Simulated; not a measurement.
# Ionisation energy and size from Nb to Te

How do ionisation energy and radius run along this set of elements? Each needs two runs, the species and its ion; the difference of their energies is the Δ-SCF value.

Program: a radial shooting solver on a logarithmic mesh, Libxc functionals. Level of theory: scalar-relativistic Kohn-Sham, BLYP, spin-unpolarised, spherical densities, finite nucleus. These are calculated values, not measurements, unless marked.

2 further runs of the same task are left out: 1 that didn't finish, 1 set aside as unsound or not needed.

### 1 The atom as given

| Item | Value |
| --- | --- |
| species | Nb, Mo, Tc, Ru, Rh, Pd, Ag, Cd, In, Sn, Sb, Te |
| runs | 24, each species and its next ion |

### 2 Nb, [Kr] 4d4 5s1

Settings of this run:

```text
Z 41
configuration [Kr] 4d4 5s1
relativity scalar-relativistic
functional b88,lyp
spin unpolarised
nucleus finite rms 4.324 fm
c 137.035999084
```

### 3 Nb⁺, [Kr] 4d4

Settings, as their differences from step 2:

```diff
@@ -1,3 +1,3 @@
 Z 41
-configuration [Kr] 4d4 5s1
+configuration [Kr] 4d4
 relativity scalar-relativistic
```

### 4 Mo, [Kr] 4d5 5s1

Settings of this run:

```text
Z 42
configuration [Kr] 4d5 5s1
relativity scalar-relativistic
functional b88,lyp
spin unpolarised
nucleus finite rms 4.4091 fm
c 137.035999084
```

### 5 Mo⁺, [Kr] 4d5

Settings, as their differences from step 4:

```diff
@@ -1,3 +1,3 @@
 Z 42
-configuration [Kr] 4d5 5s1
+configuration [Kr] 4d5
 relativity scalar-relativistic
```

### 6 Tc, [Kr] 4d5 5s2

Settings of this run:

```text
Z 43
configuration [Kr] 4d5 5s2
relativity scalar-relativistic
functional b88,lyp
spin unpolarised
nucleus finite rms 4.4112 fm
c 137.035999084
```

### 7 Tc⁺, [Kr] 4d5 5s1

Settings, as their differences from step 6:

```diff
@@ -1,3 +1,3 @@
 Z 43
-configuration [Kr] 4d5 5s2
+configuration [Kr] 4d5 5s1
 relativity scalar-relativistic
```

### 8 Ru, [Kr] 4d7 5s1

Settings of this run:

```text
Z 44
configuration [Kr] 4d7 5s1
relativity scalar-relativistic
functional b88,lyp
spin unpolarised
nucleus finite rms 4.4809 fm
c 137.035999084
```

### 9 Ru⁺, [Kr] 4d7

Settings, as their differences from step 8:

```diff
@@ -1,3 +1,3 @@
 Z 44
-configuration [Kr] 4d7 5s1
+configuration [Kr] 4d7
 relativity scalar-relativistic
```

### 10 Rh, [Kr] 4d8 5s1

Settings of this run:

```text
Z 45
configuration [Kr] 4d8 5s1
relativity scalar-relativistic
functional b88,lyp
spin unpolarised
nucleus finite rms 4.4945 fm
c 137.035999084
```

### 11 Rh⁺, [Kr] 4d8

Settings, as their differences from step 10:

```diff
@@ -1,3 +1,3 @@
 Z 45
-configuration [Kr] 4d8 5s1
+configuration [Kr] 4d8
 relativity scalar-relativistic
```

### 12 Pd, [Kr] 4d10

Settings of this run:

```text
Z 46
configuration [Kr] 4d10
relativity scalar-relativistic
functional b88,lyp
spin unpolarised
nucleus finite rms 4.5318 fm
c 137.035999084
```

### 13 Pd⁺, [Kr] 4d9

Settings, as their differences from step 12:

```diff
@@ -1,3 +1,3 @@
 Z 46
-configuration [Kr] 4d10
+configuration [Kr] 4d9
 relativity scalar-relativistic
```

### 14 Ag, [Kr] 4d10 5s1

Settings of this run:

```text
Z 47
configuration [Kr] 4d10 5s1
relativity scalar-relativistic
functional b88,lyp
spin unpolarised
nucleus finite rms 4.5454 fm
c 137.035999084
```

### 15 Ag⁺, [Kr] 4d10

Settings, as their differences from step 14:

```diff
@@ -1,3 +1,3 @@
 Z 47
-configuration [Kr] 4d10 5s1
+configuration [Kr] 4d10
 relativity scalar-relativistic
```

### 16 Cd, [Kr] 4d10 5s2

Settings of this run:

```text
Z 48
configuration [Kr] 4d10 5s2
relativity scalar-relativistic
functional b88,lyp
spin unpolarised
nucleus finite rms 4.6087 fm
c 137.035999084
```

### 17 Cd⁺, [Kr] 4d10 5s1

Settings, as their differences from step 16:

```diff
@@ -1,3 +1,3 @@
 Z 48
-configuration [Kr] 4d10 5s2
+configuration [Kr] 4d10 5s1
 relativity scalar-relativistic
```

### 18 In, [Kr] 4d10 5s2 5p1

Settings of this run:

```text
Z 49
configuration [Kr] 4d10 5s2 5p1
relativity scalar-relativistic
functional b88,lyp
spin unpolarised
nucleus finite rms 4.6156 fm
c 137.035999084
```

### 19 In⁺, [Kr] 4d10 5s2

Settings, as their differences from step 18:

```diff
@@ -1,3 +1,3 @@
 Z 49
-configuration [Kr] 4d10 5s2 5p1
+configuration [Kr] 4d10 5s2
 relativity scalar-relativistic
```

### 20 Sn, [Kr] 4d10 5s2 5p2

Settings of this run:

```text
Z 50
configuration [Kr] 4d10 5s2 5p2
relativity scalar-relativistic
functional b88,lyp
spin unpolarised
nucleus finite rms 4.6519 fm
c 137.035999084
```

### 21 Sn⁺, [Kr] 4d10 5s2 5p1

Settings of this run:

```text
Z 50
configuration [Kr] 4d10 5s2 5p1
relativity scalar-relativistic
functional b88,lyp
spin unpolarised
nucleus finite rms 4.6519 fm
c 137.035999084
```

### 22 Sb, [Kr] 4d10 5s2 5p3

Settings of this run:

```text
Z 51
configuration [Kr] 4d10 5s2 5p3
relativity scalar-relativistic
functional b88,lyp
spin unpolarised
nucleus finite rms 4.6802 fm
c 137.035999084
```

### 23 Sb⁺, [Kr] 4d10 5s2 5p2

Settings of this run:

```text
Z 51
configuration [Kr] 4d10 5s2 5p2
relativity scalar-relativistic
functional b88,lyp
spin unpolarised
nucleus finite rms 4.6802 fm
c 137.035999084
```

### 24 Te, [Kr] 4d10 5s2 5p4

Settings of this run:

```text
Z 52
configuration [Kr] 4d10 5s2 5p4
relativity scalar-relativistic
functional b88,lyp
spin unpolarised
nucleus finite rms 4.7423 fm
c 137.035999084
```

### 25 Te⁺, [Kr] 4d10 5s2 5p3

Settings of this run:

```text
Z 52
configuration [Kr] 4d10 5s2 5p3
relativity scalar-relativistic
functional b88,lyp
spin unpolarised
nucleus finite rms 4.7423 fm
c 137.035999084
```

Q: Predict the outcome of this session. Wanted: for each run, species; configuration; Δ-SCF; NIST; −ε(HOMO); its level; widest level; its <r>.

As calculated:

```
species      configuration  Δ-SCF (eV)     NIST (eV)  −ε(HOMO) (eV)  its level  widest level  its <r> (bohr)
     Nb       [Kr] 4d4 5s1       6.668  6.759 (exp.)          2.918         4d            5s            3.73
     Mo       [Kr] 4d5 5s1       6.935  7.092 (exp.)          3.634         4d            5s            3.60
     Tc       [Kr] 4d5 5s2       8.123  7.119 (exp.)          4.956         5s            5s            3.31
     Ru       [Kr] 4d7 5s1       7.365  7.361 (exp.)          4.241         5s            5s            3.39
     Rh       [Kr] 4d8 5s1       7.547  7.459 (exp.)          4.319         5s            5s            3.31
     Pd          [Kr] 4d10       9.078  8.337 (exp.)          4.026         4d            4d            1.60
     Ag      [Kr] 4d10 5s1       7.871  7.576 (exp.)          4.453         5s            5s            3.16
     Cd      [Kr] 4d10 5s2       9.318  8.994 (exp.)          5.650         5s            5s            2.90
     In  [Kr] 4d10 5s2 5p1       5.357  5.786 (exp.)          2.462         5p            5p            3.76
     Sn  [Kr] 4d10 5s2 5p2       6.801  7.344 (exp.)          3.589         5p            5p            3.27
     Sb  [Kr] 4d10 5s2 5p3       8.197  8.608 (exp.)          4.691         5p            5p            2.93
     Te  [Kr] 4d10 5s2 5p4       9.578  9.010 (exp.)          5.795         5p            5p            2.68
```

What this shows: Reference values: NIST Atomic Spectra Database (exp. measured, semi-emp. semi-empirical, theory a theoretical value adopted there). By these runs, which need not match the measured order, Te holds its electron most tightly (9.578 eV) and In least (5.357 eV); the widest outer orbital is the 5p of In. The Δ-SCF values miss the measured or semi-empirical entries by +1.2 % in the signed mean; the largest miss is +14.1 % (Tc). For Nb, Mo the highest level isn't the widest one, so −ε(HOMO) and <r> belong to different orbitals, and Δ-SCF follows the ion's typed configuration. Spin polarisation and multiplet splitting are left out, so open shells lie too high by an amount that depends on their filling. Spin-orbit splitting is averaged out at the scalar-relativistic level.

**Sources of the measured values.**

NIST Atomic Spectra Database reports: ionisation energy of Nb 6.75885 eV; ionisation energy of Mo 7.09243 eV; ionisation energy of Tc 7.11938 eV; ionisation energy of Ru 7.3605 eV; ionisation energy of Rh 7.4589 eV; ionisation energy of Pd 8.33684 eV; ionisation energy of Ag 7.57623 eV; ionisation energy of Cd 8.99382 eV.

Run times: 24 timed runs behind this needed 0.14 to 0.17 s of wall time each (median 0.16 s), on one thread (processor not recorded).
